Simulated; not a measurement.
**TlCuS2: from a guess to a relaxed structure**

The task: take a trial cell of TlCuS2 to zero force and stress.

Program: an electronic-structure code. Level of theory: DFT PBE, scalar-relativistic, plane waves, PAW. These are calculated values, not measurements.

2 further runs of the same task are left out: 1 that didn't finish, 1 set aside as unsound or not needed.

## Step 1: Starting point

The structure is tetragonal, space group P-4m2 (No. 115). The conventional cell has a = 4.031 Å, b = 4.031 Å, c = 5.607 Å, α = 90.00°, β = 90.00°, γ = 90.00°. Tl (site symmetry -4m2) has 4 S at 2.60 Å and 2 Cu at 2.80 Å as nearest neighbours. Around Cu (site symmetry -4m2) lie 4 S at 2.33 Å. S (site symmetry 2mm) is surrounded by 2 Cu at 2.33 Å and 2 Tl at 2.60 Å.

Coordinates:

```
Tl Cu S
1.0
     4.03130    0.00000    0.00000
     0.00000    4.03130    0.00000
     0.00000    0.00000    5.60718
Tl Cu S
1 1 2
Direct
  0.00000 0.00000 0.50000
  0.00000 0.00000 0.00000
  0.00000 0.50000 0.79289
  0.50000 0.00000 0.20711
```

A structure generator made this guess: Tl between sheets of the CuS2 type, stage 1 (P-4m2, No. 115). Its size is a rough estimate.

## Step 2: The guess as it stands, on a coarse mesh

The input, input.yaml:

```yaml
crystal:
  lattice:
    - [4.031304, 0.0, 0.0]
    - [0.0, 4.031304, 0.0]
    - [0.0, 0.0, 5.60718191]
  atoms:
    - { symbol: Tl, position: [0.0, 0.0, 0.5] }
    - { symbol: Cu, position: [0.0, 0.0, 0.0], spin: 1.0 }
    - { symbol: S, position: [0.0, 0.5, 0.7928921] }
    - { symbol: S, position: [0.5, 0.0, 0.2071079] }
basis:
  ecutwfc: 420
kpoints:
  mp_grid: { grid: [4, 4, 4] }
hamiltonian:
  xc: pbe
scf:
  occupations: { method: gaussian, width: 0.1 }
  lower_state_search: "off"
output:
  forces: true
  stress: true
  eigenvalues: true
  populations: true
magnetization:
  spin_polarized: true
```

Launch:

```console
dft run input.yaml --threads 1 --pin off --max-ram 2560MiB --backend cpu --events-out ev --progress --plain --runs-dir out
```

Output, shortened:

```text
[...]
SCF converged after 17 iterations
Magnetization: -0.0000 μB (22.0000 up, 22.0000 down)
Absolute magnetization: 0.0000 μB (∫|ρ↑−ρ↓|, with the PAW one-centre terms)
Spin contamination: 0.0000 ħ² per cell (⟨S²⟩ above its minimum at these occupations)
Per-site moments (μB) at R_I (Å): [(1.319822396214967e-7, 1.072499994100965), (-6.170174180635343e-7, 0.9595792125371457), (-1.4998174270001658e-6, 0.9595792125371457), (-1.4998174267822956e-6, 0.9595792125371457)]
Free energy (F): -19872.937774 eV
[...]
E sigma→0 (E₀):  -19872.935523 eV
Entropy (-TS):   -0.004501 eV (-1.125 meV/atom)
Fermi energy:    7.010062 eV
[...]
--- Forces (eV/Å), atoms counted from 1 ---
  atom   1  Tl    -0.00000000     0.00000000     0.00000000
  atom   2  Cu     0.00000000     0.00000000     0.00000000
  atom   3  S      0.00000000     0.00000000     0.40077770
  atom   4  S      0.00000000     0.00000000    -0.40077770
[...]
--- Stress (GPa, compression-positive) ---
        2.357522       0.000000      -0.000000
        0.000000       2.357522       0.000000
       -0.000000       0.000000       7.987426
  P = ⅓ Tr σ = 4.2342 GPa (42.342 kbar)
--- Band table (eV; the first three rows and the last of 36) ---
[... band rows left out ...]
[...]
--- Löwdin populations: 4 sites ---
  site symbol       q [e]    m [muB]
     0     Tl     12.7236     0.0000
     1     Cu     18.2612    -0.0000
     2      S      6.3990    -0.0000
     3      S      6.3990    -0.0000
  spilling = 0.004937 (of n_electrons = 44.000000)
```

Run time: 29 s. Hardware: 1 thread of Arm Neoverse N1, shared host; peak memory 0.36 GiB.

Per atom:

| atom | Löwdin electrons |
| --- | --- |
| Tl1 | 12.72 |
| Cu2 | 18.26 |
| S3 | 6.40 |
| S4 | 6.40 |

The Löwdin counts miss 0.22 of the 44 electrons, which the atomic orbitals do not span, so they are no charges.

From the probe: pressure 4.2 GPa, largest force 0.40 eV/Å, gap on this mesh none (metal). A cheap, loose relaxation comes first.

## Step 3: Rough relaxation on the coarse mesh

Changes to input.yaml since step 2:

```diff
@@ -26 +26,6 @@
   spin_polarized: true
+relax:
+  adjacent_minimum: "off"
+  f_tol: 0.04
+  max_steps: 70
+  cell: { stress_tol: 0.4 }
```

Launch:

```console
dft run input.yaml --threads 1 --pin off --max-ram 2560MiB --backend cpu --events-out ev --progress --plain --runs-dir out
```

Output:

```text
Warning: RAYON_NUM_THREADS=1 ignored (pool sized by the plan → 1); use --threads N
Engine: dft, aarch64-unknown-linux-gnu
Pseudopotentials: kind: paw
Pseudopotential: Tl, paw, valence charge 13, recommended cutoff 420 eV (normal), Tl.paw
Pseudopotential: Cu, paw, valence charge 19, recommended cutoff 420 eV (normal), Cu.paw
Pseudopotential: S, paw, valence charge 6, recommended cutoff 420 eV (normal), S.paw
Functional definition: PBE
  parameter kappa = 0.804
  parameter beta = 0.06672455060314922
  exchange = pbe_x(kappa = kappa, mu = beta*pi^2/3)
  correlation = pbe_c(beta = beta)
Crystal: 4 atoms, lattice volume = 91.125 Å³
Basis set: ecut = 420 eV, 1803 PW (Γ), exchange–correlation on 54×54×80 points (8 copies of the dense FFT grid, shifted against one another)
Bands: 27, of which v1, the nominal top of the filled ones, is band 22 counted from 1 (21 counted from 0)
Symmetry: 8 space group operations
Space group: P-4m2 (ITA 115), of the structure as read, at distance tolerance 4.5e-5 Å
Magnetic group: BNS 115.283 (UNI 943), of the structure as read, at distance tolerance 4.5e-5 Å
k-points: 18 of 64 (time reversal used)
Non-local potential: Tl, projectors of the file, l = 0: 2, l = 1: 2, l = 2: 2, l = 3: 1
Non-local potential: Cu, projectors of the file, l = 0: 3, l = 1: 2, l = 2: 3, l = 3: 1
Non-local potential: S, projectors of the file, l = 0: 2, l = 1: 2, l = 2: 2
PAW form: soft (Blöchl's): semilocal exchange-correlation on the pseudo side does not see the compensation charge
PAW one-centre angular grid: Tl, 590 points (default); XC on 64 Gauss nodes
PAW one-centre angular grid: Cu, 590 points (default); XC on 64 Gauss nodes
PAW one-centre angular grid: S, 110 points (default); XC on 64 Gauss nodes
Initial density: superposition of atomic densities (chi_scale 0.1, normalization cell, long waves kept (reshape's long-wave potential 0.07 eV rms))
Starting moments: Σ|m| = 1 μB on 1 of 4 sites
Initial wavefunctions: pseudopotential atomic-orbital guess
Functional: x = pbe(κ = 0.804, μ = 0.2195149727645171), c = pbe(β = 0.06672455060314922)
SCF iter   1: F=—  HF=-19876.230138 eV  |F-HF|=—  |Δ(HF+E_count)|=         —  Δρ=1.49e-1 (↑9.64e-2 ↓1.49e-1)  dr2=5.09e1  dr2_m=6.32e-1  M=1.720 μB ∫|m|=1.726 μB  β_m=1.00  ethr=3.10e-3  ⟨swp⟩=5.5  Hψ=4093  notcnv=0
preconditioner: auto → Kerker (q_TF=auto, 2.417 Å⁻¹)  [metal: Δε(μ)=0.033 eV  Ē_g=10.430 eV  σ=0.100 eV  W_gap=0.18  n_scr=20 (ndim 8)  ℏωp=23.3 eV  f_vac=0.029  D(μ)=4.81/eV (n_scr^D=36)]
spin=Collinear: Kerker preconditioning applied to the charge; magnetization (m = ρ↑ − ρ↓) channel mixes plain (no charge-response kernel on spin).
SCF iter   2: F=—  HF=-19875.505433 eV  |F-HF|=—  |Δ(HF+E_count)|=   7.25e-1  Δρ=1.39e-1 (↑2.52e-2 ↓1.39e-1)  dr2=7.97e0  dr2_m=4.63e0  M=0.078 μB ∫|m|=0.163 μB  β_m=0.30  ethr=3.10e-3  ⟨swp⟩=3.5  Hψ=2802  notcnv=0  defer=6
SCF iter   3: F=—  HF=-19872.928581 eV  |F-HF|=—  |Δ(HF+E_count)|=    2.58e0  Δρ=6.09e-2 (↑3.69e-2 ↓6.09e-2)  dr2=5.89e-1  dr2_m=1.89e0  M=0.115 μB ∫|m|=0.245 μB  β_m=0.30  ethr=3.10e-3  ⟨swp⟩=2.8  Hψ=2269  notcnv=0  defer=30
SCF iter   4: F=—  HF=-19873.029526 eV  |F-HF|=—  |Δ(HF+E_count)|=   1.01e-1  Δρ=5.20e-2 (↑5.20e-2 ↓1.06e-2)  dr2=1.58e0  dr2_m=7.76e-1  M=0.175 μB ∫|m|=0.290 μB  β_m=0.30  ethr=1.34e-3  ⟨swp⟩=2.1  Hψ=2210  notcnv=0  defer=27
SCF iter   5: F=—  HF=-19872.883445 eV  |F-HF|=—  |Δ(HF+E_count)|=   1.46e-1  Δρ=3.62e-2 (↑1.97e-2 ↓3.62e-2)  dr2=1.87e-1  dr2_m=6.48e-1  M=0.076 μB ∫|m|=0.157 μB  β_m=0.30  ethr=1.34e-3  ⟨swp⟩=2.3  Hψ=1538  notcnv=0  defer=25
SCF iter   6: F=—  HF=-19872.903762 eV  |F-HF|=—  |Δ(HF+E_count)|=   2.03e-2  Δρ=2.36e-2 (↑1.71e-2 ↓2.36e-2)  dr2=3.95e-2  dr2_m=3.45e-1  M=0.064 μB ∫|m|=0.133 μB  β_m=0.30  ethr=4.25e-4  ⟨swp⟩=2.0  Hψ=1372  notcnv=0  defer=25
SCF iter   7: F=—  HF=-19872.907736 eV  |F-HF|=—  |Δ(HF+E_count)|=   3.97e-3  Δρ=1.65e-2 (↑1.65e-2 ↓1.34e-2)  dr2=5.98e-3  dr2_m=1.87e-1  M=0.052 μB ∫|m|=0.111 μB  β_m=0.30  ethr=8.99e-5  ⟨swp⟩=2.3  Hψ=1443  notcnv=0  defer=25
Mixer restart at iter 7: flushing history
spin-set hold released at iteration 7 (site moments contracting): the magnetisation degrees of freedom join the quasi-Newton model from the next iteration; the mixer history was flushed
SCF iter   8: F=—  HF=-19872.921233 eV  |F-HF|=—  |Δ(HF+E_count)|=   1.35e-2  Δρ=1.28e-2 (↑1.28e-2 ↓9.66e-3)  dr2=5.97e-3  dr2_m=1.05e-1  M=0.041 μB ∫|m|=0.090 μB  β_m=0.65  ethr=1.36e-5  ⟨swp⟩=1.6  Hψ=1030  notcnv=0  defer=25
SCF iter   9: F=—  HF=-19872.939845 eV  |F-HF|=—  |Δ(HF+E_count)|=   1.86e-2  Δρ=2.62e-3 (↑2.31e-3 ↓2.62e-3)  dr2=1.28e-2  dr2_m=5.26e-5  M=0.005 μB ∫|m|=0.015 μB  β_m=0.47  ethr=1.36e-5  ⟨swp⟩=2.0  Hψ=1629  notcnv=0  defer=25
SCF iter  10: F=—  HF=-19872.937386 eV  |F-HF|=—  |Δ(HF+E_count)|=   2.46e-3  Δρ=4.54e-4 (↑4.54e-4 ↓3.79e-4)  dr2=5.30e-4  dr2_m=3.78e-5  M=0.004 μB ∫|m|=0.014 μB  β_m=0.56  ethr=1.36e-5  ⟨swp⟩=2.0  Hψ=1917  notcnv=0  defer=24
SCF iter  11: F=—  HF=-19872.937573 eV  |F-HF|=—  |Δ(HF+E_count)|=   1.88e-4  Δρ=2.79e-4 (↑2.09e-4 ↓2.79e-4)  dr2=1.16e-4  dr2_m=1.37e-5  M=0.002 μB ∫|m|=0.008 μB  β_m=0.78  ethr=1.20e-6  ⟨swp⟩=2.1  Hψ=1342  notcnv=0  defer=26
SCF iter  12: F=—  HF=-19872.937791 eV  |F-HF|=—  |Δ(HF+E_count)|=   2.18e-4  Δρ=3.91e-4 (↑3.19e-4 ↓3.91e-4)  dr2=3.01e-4  dr2_m=2.63e-6  M=0.001 μB ∫|m|=0.003 μB  β_m=0.82  ethr=2.64e-7  ⟨swp⟩=2.0  Hψ=1526  notcnv=0  defer=26
SCF iter  13: F=—  HF=-19872.937767 eV  |F-HF|=—  |Δ(HF+E_count)|=   2.38e-5  Δρ=3.40e-5 (↑3.40e-5 ↓2.93e-5)  dr2=9.17e-6  dr2_m=1.23e-7  M=0.000 μB ∫|m|=0.001 μB  β_m=0.91  ethr=2.64e-7  ⟨swp⟩=2.0  Hψ=1308  notcnv=0  defer=26
SCF iter  14: F=—  HF=-19872.937772 eV  |F-HF|=—  |Δ(HF+E_count)|=   4.72e-6  Δρ=2.15e-5 (↑1.50e-5 ↓2.15e-5)  dr2=2.44e-6  dr2_m=2.19e-8  M=-0.000 μB ∫|m|=0.000 μB  β_m=0.94  ethr=2.08e-8  ⟨swp⟩=2.0  Hψ=1310  notcnv=0  defer=26
SCF iter  15: F=—  HF=-19872.937774 eV  |F-HF|=—  |Δ(HF+E_count)|=   1.45e-6  Δρ=7.49e-6 (↑7.49e-6 ↓5.46e-6)  dr2=1.30e-7  dr2_m=2.53e-8  M=-0.000 μB ∫|m|=0.000 μB  β_m=0.97  ethr=5.54e-9  ⟨swp⟩=2.0  Hψ=1448  notcnv=0  defer=26
iter 16 did not close the SCF: its close was put off for a magnetic moment that had not settled (scf_convergence_deferred on its scf_iter line)
SCF iter  16: F=-19872.937774 eV  HF=-19872.937774 eV  |F-HF|=6.41e-9  |Δ(HF+E_count)|=   6.29e-8  Δρ=2.00e-6 (↑1.52e-6 ↓2.00e-6)  dr2=1.32e-8  dr2_m=1.02e-9  M=-0.000 μB ∫|m|=0.000 μB  β_m=0.98  ethr=2.27e-10  ⟨swp⟩=8.4  Hψ=3887  notcnv=0
SCF iter  17: F=-19872.937774 eV  HF=-19872.937774 eV  |F-HF|=1.94e-9  |Δ(HF+E_count)|=   9.24e-9  Δρ=6.61e-7 (↑5.80e-7 ↓6.61e-7)  dr2=3.00e-9  dr2_m=1.55e-11  M=-0.000 μB ∫|m|=0.000 μB  ethr=3.00e-11  ⟨swp⟩=2.0  Hψ=2747  notcnv=0
WARN: the starting moments were not kept: the SCF closed with an absolute magnetisation of 6.7e-6 μB, where they sum to 1 μB in size (1 site). That is at most 0.1 of that sum. Measured as dr2_m measures the in/out step, that magnetisation stands 6.5e-12 eV from none, at or under the dr2_threshold of 1.0e-7 eV: it is no larger than a step whose dr2_m would equal this threshold. The system may hold no moment; this SCF shows only that its start led to no more than that. To try another start: raise the starting moments (crystal.atoms[].spin, magnetization.per_species, magnetization.initial_magnetization, or on a non-collinear deck that types none of these the spinor_matrix: blocks that start its atoms; where the total moment is fixed, keep their sum and leave initial_magnetization as it is; typed ones take the place of any that the run laid by itself, positive ones on a crystal's lanthanoids without a Hubbard term where scf.initial_density.shell_occupations: [] is typed) or, if the notice of its spin-set hold's release reads "site moments contracting" or "site moments show no strong build", lengthen the hold (scf.mixing.spin_hold: { on: { confirm: 4 } }). Each may lead to a state that holds a moment. A second SCF, from the converged charge density, with the starting moments and any scf.initial_density.shell_occupations laid on it anew, would have followed, and was not run: the deck does not ask for one (magnetization.retry_lost_moments is false, the default). To let it run, set magnetization.retry_lost_moments: true and run the deck again, where that key's refused combinations let it; where memory then withholds it, that run's warning says so.
SCF 1 converged in 17 iterations: F = -19872.937774 eV  dr2 = 3.00e-9
relax step   1: F+E_penalty+E_count = -19872.93777374 eV  Δ(F+E_penalty+E_count) = +0.000e0 eV  max|allowed force component| = 4.008e-1 eV/Å  Δτ_max = 0.0000 Å  P = +4.234 GPa  Ω = 91.125 Å³  (17 SCF iters, dr2 threshold 1.00e-7 eV, accepted)
[... from here on, the SCF cycles and remarks between the steps are left out ...]
relax step   2: F+E_penalty+E_count = -19873.10355866 eV  Δ(F+E_penalty+E_count) = -1.658e-1 eV  max|allowed force component| = 1.744e-2 eV/Å  Δτ_max = 0.0502 Å  P = +0.687 GPa  Ω = 96.106 Å³  energy of the carried Pulay correction = -1.288e-3 eV  (8 SCF iters, dr2 threshold 4.00e-7 eV, accepted)
relax step   3: F+E_penalty+E_count = -19873.16368971 eV  Δ(F+E_penalty+E_count) = -6.013e-2 eV  max|allowed force component| = 2.339e-2 eV/Å  Δτ_max = 0.0008 Å  P = +0.039 GPa  Ω = 97.052 Å³  energy of the carried Pulay correction = -1.525e-3 eV  (8 SCF iters, dr2 threshold 4.00e-7 eV, accepted)
relax step   4: F+E_penalty+E_count = -19873.22130159 eV  Δ(F+E_penalty+E_count) = -5.761e-2 eV  max|allowed force component| = 1.279e-1 eV/Å  Δτ_max = 0.0058 Å  P = -0.379 GPa  Ω = 96.995 Å³  energy of the carried Pulay correction = -1.511e-3 eV  (8 SCF iters, dr2 threshold 4.00e-7 eV, accepted)
relax step   5: F+E_penalty+E_count = -19873.26480143 eV  Δ(F+E_penalty+E_count) = -4.350e-2 eV  max|allowed force component| = 3.537e-1 eV/Å  Δτ_max = 0.0096 Å  P = -0.610 GPa  Ω = 96.379 Å³  energy of the carried Pulay correction = -1.356e-3 eV  (9 SCF iters, dr2 threshold 4.00e-7 eV, accepted)
relax step   6: F+E_penalty+E_count = -19873.29379598 eV  Δ(F+E_penalty+E_count) = -2.899e-2 eV  max|allowed force component| = 1.870e-1 eV/Å  Δτ_max = 0.0970 Å  P = +1.207 GPa  Ω = 93.560 Å³  energy of the carried Pulay correction = -6.382e-4 eV  (11 SCF iters, dr2 threshold 4.00e-7 eV, accepted)
relax step   7: F+E_penalty+E_count = -19873.30503469 eV  Δ(F+E_penalty+E_count) = -1.124e-2 eV  max|allowed force component| = 8.083e-2 eV/Å  Δτ_max = 0.0292 Å  P = +0.792 GPa  Ω = 95.190 Å³  energy of the carried Pulay correction = -1.056e-3 eV  (11 SCF iters, dr2 threshold 4.00e-7 eV, accepted)
relax step   8: F+E_penalty+E_count = -19873.31596045 eV  Δ(F+E_penalty+E_count) = -1.093e-2 eV  max|allowed force component| = 4.352e-2 eV/Å  Δτ_max = 0.0249 Å  P = -0.319 GPa  Ω = 97.358 Å³  energy of the carried Pulay correction = -1.601e-3 eV  (9 SCF iters, dr2 threshold 4.00e-7 eV, accepted)
relax step   9: F+E_penalty+E_count = -19873.31542076 eV  Δ(F+E_penalty+E_count) = +5.397e-4 eV  max|allowed force component| = 8.771e-2 eV/Å  Δτ_max = 0.0163 Å  P = +0.233 GPa  Ω = 96.787 Å³  energy of the carried Pulay correction = -1.459e-3 eV  (7 SCF iters, dr2 threshold 1.18e-7 eV, rejected (line search))
relax step  10: F+E_penalty+E_count = -19873.31678177 eV  Δ(F+E_penalty+E_count) = -8.213e-4 eV  max|allowed force component| = 2.072e-3 eV/Å  Δτ_max = 0.0034 Å  P = -0.010 GPa  Ω = 96.869 Å³  energy of the carried Pulay correction = -1.479e-3 eV  (8 SCF iters, accepted)
relax step  11: F+E_penalty+E_count = -19873.36090739 eV  Δ(F+E_penalty+E_count) = -4.413e-2 eV  max|allowed force component| = 7.051e-3 eV/Å  Δτ_max = 0.0000 Å  P = +0.712 GPa  Ω = 96.869 Å³  stress off target by 2.01e0 GPa  SCF on the basis re-selected at this cell (its energy is not comparable with the rows above)  (9 SCF iters)
relax step  12: F+E_penalty+E_count = -19873.38118028 eV  Δ(F+E_penalty+E_count) = -2.027e-2 eV  max|allowed force component| = 1.568e-2 eV/Å  Δτ_max = 0.0011 Å  P = +0.478 GPa  Ω = 96.971 Å³  energy of the carried Pulay correction = +1.665e-6 eV  (8 SCF iters, dr2 threshold 4.00e-7 eV, accepted)
relax step  13: F+E_penalty+E_count = -19873.39450429 eV  Δ(F+E_penalty+E_count) = -1.332e-2 eV  max|allowed force component| = 2.285e-2 eV/Å  Δτ_max = 0.0064 Å  P = +0.023 GPa  Ω = 96.922 Å³  energy of the carried Pulay correction = +4.372e-5 eV  (11 SCF iters, dr2 threshold 4.00e-7 eV, accepted)
relax step  14: F+E_penalty+E_count = -19873.39453850 eV  Δ(F+E_penalty+E_count) = -3.421e-5 eV  max|allowed force component| = 2.273e-2 eV/Å  Δτ_max = 0.0000 Å  P = +0.025 GPa  Ω = 96.922 Å³  stress off target by 5.05e-2 GPa  SCF on the basis re-selected at this cell (its energy is not comparable with the rows above)  (7 SCF iters)
basis re-selected at this cell: Δ(F+E_penalty+E_count) = -3.421e-5 eV, ΔP = +0.002 GPa vs the last step (what re-selecting the basis moved, of the pressure what is left beyond the Pulay correction that the steps carried, after the strain that the cell walked since its last selection, with what the two solves' SCF thresholds leave and, on support functions, any second-order correction that the steps lacked; it is no measure of the basis error at this ecutwfc). The dense FFT grid was sized anew with the basis: this SCF ran on 25×25×48 points, the steps before it on 27×27×48, so part of this shift can come from that change (see relax.cell in the input reference). This SCF's stress stands 5.05e-2 GPa from its target on what of the cell is left free (relax.cell.stress_tol is 4.00e-1 GPa) and its largest allowed force component is 2.27e-2 eV/Å (relax.f_tol is 4.00e-2 eV/Å): within both
SCF converged after 7 iterations
Magnetization: 0.0000 μB (22.0000 up, 22.0000 down)
Absolute magnetization: 0.0000 μB (∫|ρ↑−ρ↓|, with the PAW one-centre terms)
Spin contamination: 0.0000 ħ² per cell (⟨S²⟩ above its minimum at these occupations)
Per-site moments (μB) at R_I (Å): [(-1.6353732308909984e-7, 1.2071165296878825), (1.952121846480694e-6, 0.9289701306342121), (1.0138820645950282e-5, 0.9289701306342123), (1.0138820646367096e-5, 0.9289701306342121)]
Free energy (F): -19873.394538 eV
Harris-Foulkes:  -19873.394538 eV  (|F-HF|=1.58e-9)
Internal energy: -19873.382287 eV  (E = F + TS)
E sigma→0 (E₀):  -19873.388413 eV
Entropy (-TS):   -0.012252 eV (-3.063 meV/atom)
Fermi energy:    6.430086 eV
--- Per-component energies (eV) ---
  E_band       = -587.507295
  E_kinetic    = 841.719410
  E_local      = -7745.155277  (includes V_loc(G=0)·N_el)
  E_nonlocal   = 762.695986
  E_hartree    = 3355.568944
  E_xc         = -512.164643
  E_vxc        = -429.234736  (∫ρ·V_xc dr)
  E_paw        = -13024.492196  (= ΣΔE_a)
  E_vpaw       = -728.671438  (= ΣTr[D̂ρ^β])
  E_aug_tail   = 0.000290  (compensation charges beyond the density's cutoff)
  E_ewald      = -3551.554801
  E_smearing   = -0.012252  (= −TS)
  E_closure    = 0.000000  (closes the sum)
  Σ components = -19873.394538   (vs F -19873.394538, Δ=0.00e0)
--- Forces (eV/Å), atoms counted from 1 ---
  atom   1  Tl     0.00000000     0.00000000     0.00000000
  atom   2  Cu    -0.00000000     0.00000000    -0.00000000
  atom   3  S      0.00000000    -0.00000000     0.02273107
  atom   4  S      0.00000000    -0.00000000    -0.02273107
  max |Σ_I F_I| component: 1.11e-16 eV/Å
--- Stress (GPa, compression-positive) ---
        0.011682      -0.000000       0.000000
       -0.000000       0.011682       0.000000
        0.000000       0.000000       0.050505
  P = ⅓ Tr σ = 0.0246 GPa (0.246 kbar)
--- Band table (eV; the first three rows and the last of 36) ---
  k-point 0 ↑: bands = ["-106.3031", "-63.7213", "-63.6417", "-63.6417", "-6.7730", "-5.9003", "-4.7644", "-4.5894", "-4.5206", "-4.5206", "-4.5023", "-0.5784", "2.3379", "2.4264", "2.4264", "3.3152", "3.7811", "4.9151", "4.9595", "4.9595", "5.8678", "6.8773", "6.8773", "10.1567", "12.1015", "12.1015", "12.1106"]
[... 3 lines left out ...]
--- Relaxed structure (12 steps of the walk, 11 accepted, 2 SCFs on fresh bases) ---
  F+E_penalty+E_count = -19873.39453850 eV   max|allowed force component| = 2.273e-2 eV/Å   (the final SCF, on the basis selected at the relaxed cell)
  cell:  # Å, volume = 96.9217 Å³
    - [3.6853902857371628, -2.3292059382959966e-33, -6.21121583545599e-33]
    - [-2.1566721650888855e-33, 3.6853902857371628, 0.0]
    - [-8.639243547912628e-33, 0.0, 7.13599052032371]
  atoms:
    - { symbol: Tl, position: [-9.614591241641196e-34, -3.953324228711446e-82, 0.49999999999999994] }
    - { symbol: Cu, position: [-6.270385592374692e-34, -3.437664630892983e-85, -2.320314603423674e-19] }
    - { symbol: S, position: [-1.9706926147463337e-34, 0.5, 0.8185702724558973] }
    - { symbol: S, position: [0.5, 2.6879741068329135e-67, 0.18142972754410253] }
--- Löwdin populations: 4 sites ---
  site symbol       q [e]    m [muB]
     0     Tl     12.7823    -0.0000
     1     Cu     18.1799     0.0000
     2      S      6.4082     0.0000
     3      S      6.4082     0.0000
  spilling = 0.005031 (of n_electrons = 44.000000)
```

It took 4.8 min on 1 thread of Arm Neoverse N1, shared host; peak memory 0.39 GiB.

Step by step:

```csv
step,E - E(step 1) (eV/cell),largest force component (eV/Å),pressure (GPa),volume (Å³)
1,0.0000,0.4008,4.23,91.12
2,-0.1658,0.0174,0.69,96.11
3,-0.2259,0.0234,0.04,97.05
4,-0.2835,0.1279,-0.38,96.99
5,-0.3270,0.3537,-0.61,96.38
6,-0.3560,0.1870,1.21,93.56
7,-0.3673,0.0808,0.79,95.19
8,-0.3782,0.0435,-0.32,97.36
9,-0.3776,0.0877,0.23,96.79
10,-0.3790,0.0021,-0.01,96.87
11,-0.4231,0.0071,0.71,96.87
12,-0.4434,0.0157,0.48,96.97
13,-0.4567,0.0228,0.02,96.92
14,-0.4568,0.0227,0.02,96.92
```

Step 1 is the start. Steps 11, 14 each repeat the geometry before them on a plane-wave basis chosen anew, so the energy can jump there without any move. Step 9 was tried and not accepted.

|  | before | after | change |
| --- | --- | --- | --- |
| a (Å) | 4.031 | 3.685 | -8.6 % |
| b (Å) | 4.031 | 3.685 | -8.6 % |
| c (Å) | 5.607 | 7.136 | +27.3 % |
| volume (Å³/atom) | 22.78 | 24.23 | +6.4 % |
| shortest distance (Å) | 2.326 | 2.252 | -3.2 % |
| space group (0.01 Å) | P-4m2 | P-4m2 | same |

Forces and stress were held to the start's 8 operations: a distortion of lower symmetry was not tested.

Per atom:

```csv
atom,Löwdin electrons
Tl1,12.78
Cu2,18.18
S3,6.41
S4,6.41
```

The Löwdin counts miss 0.22 of the 44 electrons, which the atomic orbitals do not span, so they are no charges.

(Continued in part 2 of 3.)
